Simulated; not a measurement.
**WO2F: bonding charge in real space**

For WO2F at its listed geometry, this session asks how the density differs from that of free atoms, which states sit where, how expansion changes the bonding charge, where a hole goes and how the functional moves the density.

Computed with an electronic-structure code (DFT r2SCAN, scalar-relativistic, plane waves, PAW, unless a step's input says otherwise).

### 1 The structure to begin with

It takes space group C2/c (No. 15, monoclinic). Conventional cell: a = 9.952 Å, b = 5.506 Å, c = 5.502 Å, α = 90.00°, β = 123.51°, γ = 90.00°. W (site symmetry -1) has 4 O at 1.87 to 2.02 Å and 2 F at 2.08 Å as nearest neighbours. O (site symmetry 1) is surrounded by 2 W at 1.87 to 2.02 Å. Around F (site symmetry 2) lie 2 W at 2.08 Å.

Cell or atoms stand a little off a more symmetric structure (P4/mmm at a tolerance of 0.3 Å), so results at this geometry aren't those of that ideal crystal.

Structure file:

```
W O F
1.0
     3.03761    0.00000   -4.58785
     0.00000   -5.50586    0.00000
    -4.97614    2.75293    0.00000
W O F
2 4 2
Direct
  0.00000 0.00000 0.50000
  0.50000 0.50000 0.50000
  0.25102 0.77012 0.51343
  0.24898 0.25668 0.48657
  0.75102 0.74332 0.51343
  0.74898 0.22988 0.48657
  0.25000 0.26940 0.00000
  0.75000 0.73060 0.00000
```

The structure comes from the Materials Project (structure only).

### 2 The base run

File input.yaml:

```yaml
crystal:
  lattice:
    - [3.0376111183, 0.0, -4.5878464746]
    - [0.0, -5.50585962, 0.0]
    - [-4.9761366182, 2.75292981, 0.0]
  atoms:
    - { symbol: W, position: [0.0, 0.0, 0.5], spin: 1.0 }
    - { symbol: W, position: [0.5, 0.5, 0.5], spin: 1.0 }
    - { symbol: O, position: [0.25101716, 0.770117, 0.51343266] }
    - { symbol: O, position: [0.24898284, 0.25668434, 0.48656734] }
    - { symbol: O, position: [0.75101716, 0.74331566, 0.51343266] }
    - { symbol: O, position: [0.74898284, 0.229883, 0.48656734] }
    - { symbol: F, position: [0.25, 0.26939849, 0.0] }
    - { symbol: F, position: [0.75, 0.73060151, 0.0] }
magnetization:
  spin_polarized: true
basis:
  ecutwfc: 500
  fft_grid_basis: typed
kpoints:
  mp_grid: { grid: [6, 6, 6] }
hamiltonian:
  xc: r2scan
  pseudopotentials: { kind: paw }
scf:
  occupations: { method: gaussian, width: 0.05 }
output:
  forces: true
  stress: true
  eigenvalues: true
  bader: true
  write_density: true
  volumetric_format: npy
  populations: true
  elf: true
```

Command:

```sh
$ dft run input.yaml --threads 2 --pin off --max-ram 4096MiB --backend cpu --events-out ev --progress --plain --runs-dir out
```

The log of the run, shortened:

```text
Warning: RAYON_NUM_THREADS=2 ignored (pool sized by the plan → 2); use --threads N
[...]
Pseudopotentials: kind: paw
Pseudopotential: W, paw, valence charge 14, recommended cutoff 500 eV (meta_gga), W.paw
Pseudopotential: O, paw, valence charge 6, recommended cutoff 500 eV (meta_gga), O.paw
Pseudopotential: F, paw, valence charge 7, recommended cutoff 500 eV (meta_gga), F.paw
Functional definition: r2SCAN
[...]
Crystal: 8 atoms, lattice volume = 125.697 Å³
Basis set: ecut = 500 eV, 3199 PW (Γ), exchange–correlation on 180×180×180 points (64 copies of the dense FFT grid, shifted against one another)
Bands: 42, of which v1, the nominal top of the filled ones, is band 33 counted from 1 (32 counted from 0)
[...]
  site symbol       q [e]    m [muB]
     0      W     12.1212     0.9909
     1      W     12.1212     0.9909
     2      O      6.6373    -0.0361
     3      O      6.6373    -0.0361
     4      O      6.6373    -0.0361
     5      O      6.6373    -0.0361
     6      F      7.4608     0.0422
     7      F      7.4608     0.0422
  spilling = 0.004345 (of n_electrons = 66.000000)
--- Bader charges: 8 sites ---
  site symbol  charge [e]  shift [e]    m [muB]
     0      W      2.8935     0.0036     0.8920
     1      W      2.8936     0.0037     0.8920
     2      O     -1.0869     0.0019     0.0086
     3      O     -1.0869     0.0019     0.0086
     4      O     -1.0869     0.0019     0.0086
     5      O     -1.0869     0.0019     0.0086
     6      F     -0.7198     0.0001     0.0731
     7      F     -0.7198     0.0001     0.0731
  estimated error of the sums over rays = 2.4e-4 e
```

It took 4.1 min on 2 threads of Arm Neoverse N1, shared host; peak memory 1.2 GiB.

### 3 The fields of the base run

The maps below are laid out on this run's own conventional cell (a, b, c = 9.952, 5.506, 5.502 Å).

Density in a lattice plane of the grid's cell (edges 5.51 and 5.50 Å, at 0.243 of the third edge), which holds W and O.

Ten even steps from '0' (0.01 e/Å³) to '9' (7.29 e/Å³):
```
000000000000001367676310
000000000000000135653111
321000000012221112221123
852000000135642100001247
973100000258963100000269
853100001258862100000147
321111111124421000000013
100124542111100000000000
001256665210000000000000
001366566310000000000000
001367676310000000000000
011135653100000000000000
332112221112221000000012
874210000124653100000025
996200000136985200000137
874100000126885210000135
331000000012442111111112
100000000000111124542100
000000000000001256665210
000000000000001366566310
```
Columns run along the first of these edges and rows up along the second, over one cell in 24 and 20 even steps from the bottom left corner. Atoms in the plane (fractional): W at (0.75, 0.00), W at (0.25, 0.50), O at (0.99, 0.75), O at (0.49, 0.75), O at (0.01, 0.25), O at (0.51, 0.25).

ELF in the same plane.

Ten even steps from ' ' (0.00) to '@' (0.82):
```
----::..          ....::::..::**%%++--++%%**::::
%%%%##==..      --++######==::--##%%%%%%**----**
@@@@@@##--    ::**%%@@@@@@@@**--::==++==--==##@@
##@@@@@@++....==%%@@@@@@%%@@@@**::....::++%%@@##
--##@@@@++....==%%@@@@**==%%@@@@==....--%%@@%%++
##%%@@%%--....::**@@@@##**%%@@@@++....==%%@@@@##
@@@@##==::--==----++%%@@@@@@@@%%==    --##@@@@@@
%%**--::++%%%%%%++--==%%@@@@%%++::    ..==**%%@@
--::::++%%**++**%%++::--++==--::        ..::----
  ..--##%%--  --%%##--....                      
--::::**%%++--++%%**::..::::....          ..::--
%%**----**%%%%%%##--::==######++--      ..==##%%
@@@@##==--==++==::--**@@@@@@@@%%**::    --##@@@@
####@@%%++::....::**@@@@%%@@@@@@%%==....++@@@@@@
--++%%@@%%--....==@@@@%%==**@@@@%%==....++@@@@##
####@@@@%%==....++@@@@%%**##@@@@**::....--##@@%%
@@@@@@@@##--  ..==%%@@@@@@@@%%++----==--::==##@@
%%@@%%**==..    ::++%%@@@@%%==--++%%%%%%++::--**
------::..        ::--==++--::++%%**++**%%++::::
..                      ....--##%%--  --%%##--..
```
Columns run along the first of these edges and rows up along the second, over one cell in 24 and 20 even steps from the bottom left corner. Atoms in the plane (fractional): W at (0.75, 0.00), W at (0.25, 0.50), O at (0.99, 0.75), O at (0.49, 0.75), O at (0.01, 0.25), O at (0.51, 0.25).

Both are smooth fields of the valence electrons: close to the nuclei they are not physical.

Spin density (up less down) in a lattice plane of the grid's cell (edges 5.51 and 5.50 Å, at 0.243 of the third edge), which holds W and O.

Ten even steps from ' ' (-0.05 e/Å³) to '@' (0.12 e/Å³):
```
------::::------::----------==**%%@@@@##**++==--
::::::::::----::::::::--------==++%%%%++--------
..::::::::----::::::::::::::----==++**==--::::::
    ::::--------::::....  ..::----====----::....
    ::::--------::::..      ::::--------::::..  
  ..::------==----::....    ::::--------::::..  
::::::----==++==----::::..::::::------::::::::::
----------**##**--------::::::::::----::::::::::
----====**%%@@##++++==------::::::------::::----
--==++**%%@@@@@@@@##++==------------------------
----==++**##@@@@%%**==----------::------::::----
::--------++%%%%++==--------::::::::----::::::::
..::::::--==**++==----::::::::::::::----::::::::
  ....::----====----::..  ....::::--------::::  
    ..::::--------::::      ..::::--------::::  
    ..::::--------::::    ....::----==------::..
::::::::::::------::::::..::::----==++==----::::
--::::::::::----::::::::::--------**%%**--------
------::::------::::::------==++++##@@%%**====--
--------------------------==++##@@@@@@@@%%##++==
```
Columns run along the first of these edges and rows up along the second, over one cell in 24 and 20 even steps from the bottom left corner. Atoms in the plane (fractional): W at (0.75, 0.00), W at (0.25, 0.50), O at (0.99, 0.75), O at (0.49, 0.75), O at (0.01, 0.25), O at (0.51, 0.25).

The highest ELF values outside the cores: 0.84 in the shell around O, 0.6 Å from O; 0.84 in the shell around F, 0.5 Å from F; 0.83 beside O, off the lines to its neighbours, 0.6 Å from O.

The reference for the deformation density is the superposition of neutral spherical atoms (taken from a run stopped after its first cycle, not shown).

Deformation density: the crystal less neutral atoms. These are valence pseudo-densities (PAW): inside the atomic spheres they are not the true ones.

Deformation density in a lattice plane of the grid's cell (edges 5.50 and 5.51 Å, at 0.500 of the third edge), which holds W and O.

Ten even steps from '0' (-216.43 × 10⁻³ e/Å³) to '9' (323.24 × 10⁻³ e/Å³):
```
342024444333333333321013
210267654433333444553100
013699875443334455777420
235897676543334567689742
335786357643335786357643
334567689742235897676543
334455777420013699875443
333444553100210267654433
333333321013342024444333
333333320033033002333333
333344442024331012333333
333445676201200135544433
334457899631002477755443
334567679853224798676543
334675368753334675368753
224798676543334567679853
002477755443334457899631
200135544433333445676201
331012333333333344442024
033002333333333333320033
```
Columns run along the first of these edges and rows up along the second, over one cell in 24 and 20 even steps from the bottom left corner. Atoms in the plane (fractional): W at (0.00, 1.00), W at (0.50, 0.50), O at (0.25, 0.77), O at (0.25, 0.26), O at (0.75, 0.74), O at (0.75, 0.23).

> Where does charge go when the atoms form this crystal?

- O–W (1.87 Å): Δρ is +0.009 e/Å³ at the midpoint: little charge gathers at the midpoint.
- O–W (2.02 Å): Δρ is −0.008 e/Å³ at the midpoint: little charge gathers at the midpoint.
- The rearranged charge, half the integral of |Δρ|, is about 0.30 e an atom.
- Bader charges: W +2.89, O −1.09 and F −0.72 e.

### 4 Energy-resolved densities and projections

The windows are set from the levels of the base run, in eV from its Fermi level.

File input.yaml:

```yaml
crystal:
  lattice:
    - [3.0376111183, 0.0, -4.5878464746]
    - [0.0, -5.50585962, 0.0]
    - [-4.9761366182, 2.75292981, 0.0]
  atoms:
    - { symbol: W, position: [0.0, 0.0, 0.5], spin: 0.45 }
    - { symbol: W, position: [0.5, 0.5, 0.5], spin: 0.45 }
    - { symbol: O, position: [0.25101716, 0.770117, 0.51343266], spin: -0.03 }
    - { symbol: O, position: [0.24898284, 0.25668434, 0.48656734], spin: -0.03 }
    - { symbol: O, position: [0.75101716, 0.74331566, 0.51343266], spin: -0.03 }
    - { symbol: O, position: [0.74898284, 0.229883, 0.48656734], spin: -0.03 }
    - { symbol: F, position: [0.25, 0.26939849, 0.0], spin: 0.05 }
    - { symbol: F, position: [0.75, 0.73060151, 0.0], spin: 0.05 }
magnetization:
  spin_polarized: true
basis:
  ecutwfc: 500
  fft_grid_basis: typed
kpoints:
  mp_grid: { grid: [6, 6, 6] }
hamiltonian:
  xc: r2scan
  pseudopotentials: { kind: paw }
scf:
  occupations: { method: gaussian, width: 0.05 }
  n_extra_bands: 10
output:
  forces: true
  stress: false
  eigenvalues: true
  bader: false
  write_density: false
  volumetric_format: npy
  populations: true
  band_densities:
    - { e_range: [-0.25, 0.25] }
    - { e_range: [-1.2, 0.0] }
    - { e_range: [0.0, 1.2] }
    - { e_range: [-9.86, -2.27] }
    - { e_range: [-19.81, -19.22] }
    - { e_range: [-20.93, -20.18] }
    - { e_range: [-26.88, -26.28] }
  dos:
    e_range: [-30, 8]
    de: 0.02
    method: { smearing: { sigma: 0.03, scheme: gaussian } }
    projected: { site_lists: { F: [F], O: [O], W: [W] } }
checkpoint:
  read: start.run
  write: ck
  compress: false
  write_wavefunctions: false
  write_every: 100000
```

Command:

```sh
$ dft run input.yaml --threads 2 --pin off --max-ram 4096MiB --backend cpu --events-out ev --progress --plain --runs-dir out
```

The log of the run, shortened:

```text
Warning: checkpoint.read: spin seed differs: saved 277062fd7920…, current 0c6faec6a043…; the loaded state replaces the seed-built initial guess (but the starting_ns of a DFT+U solve that opens without the state's occupation matrices), so the run may converge into the producing seed's [...]
Warning: RAYON_NUM_THREADS=2 ignored (pool sized by the plan → 2); use --threads N
scf.n_extra_bands = 10 over 33 filled bands (N_el = 66.0): the run solves 43 bands
[...]
[... 2 set-up lines as earlier in the session ...]
[...]
  window                                       electrons  max residual (eV)  cut levels
  e_range: [-0.25, 0.25]             0.796296 + 0.083333             3.5e-4           0
  e_range: [-1.2, 0]                 1.675926 + 0.009259             7.4e-6           0
  e_range: [0, 1.2]                  0.703704 + 1.574074             3.9e-4           0
  e_range: [-9.86, -2.27]          18.000000 + 18.000000             4.7e-6           0
  e_range: [-19.81, -19.22]          2.000000 + 2.000000             4.6e-6           0
  e_range: [-20.93, -20.18]          2.000000 + 2.000000             4.6e-6           0
  e_range: [-26.88, -26.28]          2.000000 + 2.000000             4.7e-6           0
```

Run time: 60 s. Hardware: 2 threads of Arm Neoverse N1, shared host; peak memory 1.2 GiB.

```tsv
window (eV from the Fermi level)	what it holds	electrons a cell	main Löwdin character
−26.9 to −26.3 eV	a separate group of bands (semicore or deep states)	4.00	F 2s (95 %)
−20.9 to −20.2 eV	a separate group of bands (semicore or deep states)	4.00	O 2s (80 %) and W 5d (15 %)
−19.8 to −19.2 eV	a separate group of bands (semicore or deep states)	4.00	O 2s (90 %)
−9.9 to −2.3 eV	a separate group of bands	36.00	O 2p (55 %), F 2p (30 %) and W 5d (15 %)
−1.2 to 0.0 eV	the filled states just under the Fermi level	1.69	W 5d (75 %) and O 2p (15 %)
−0.25 to +0.25 eV	the states at the Fermi level	0.88	W 5d (75 %) and O 2p (20 %)
0.0 to +1.2 eV	the empty states just over the Fermi level	2.28	W 5d (80 %) and O 2p (15 %)
```

Density of the states at the Fermi level, scaled to one electron a cell, in a lattice plane of the grid's cell (edges 5.50 and 5.51 Å, at 0.500 of the third edge), which holds W and O.

Ten even steps from ' ' (-0.04 × 10⁻³ per Å³) to '@' (65.55 × 10⁻³ per Å³):
```
%%++----::..                          ..--++**##
@@++                                  ....  ..**
**==..      ......                ....      ..==
::..      ::**++::..            ::==::      ..::
        ..**##--....            ..**##--....    
        ::==::      ..::::..      ::**++::..    
          ....      ..==**==..      ......      
              ....  ..**@@++                    
              ..--++**##%%++----::..            
              ::==%%@@%%%%%%@@%%==::            
              ..::----++%%##**++--..            
                      ++@@**..  ....            
        ......      ..==**==..      ....        
      ..::++**::      ..::::..      ::==::      
      ....--##**..            ....--##**..      
::::..      ::==::            ..::++**::      ..
**==..      ....                ......      ..==
@@**..  ....                                  ++
%%##**++--..                          ..::----++
%%%%@@%%==::                          ::==%%@@%%
```
Columns run along the first of these edges and rows up along the second, over one cell in 24 and 20 even steps from the bottom left corner. Atoms in the plane (fractional): W at (0.00, 1.00), W at (0.50, 0.50), O at (0.25, 0.77), O at (0.25, 0.26), O at (0.75, 0.74), O at (0.75, 0.23).

Löwdin projections on the PAW files' atomic orbitals give W 5d (75 %) and O 2p (20 %). In space (atomic cells sized by Bader volumes) the density divides as W about 55 %, O about 35 % and F about 10 %. It nearly vanishes midway along O–W contacts. It nearly vanishes midway along F–W contacts. Its net spin polarisation is +81 % (up less down). 

(Part 1 of 4 ends here.)
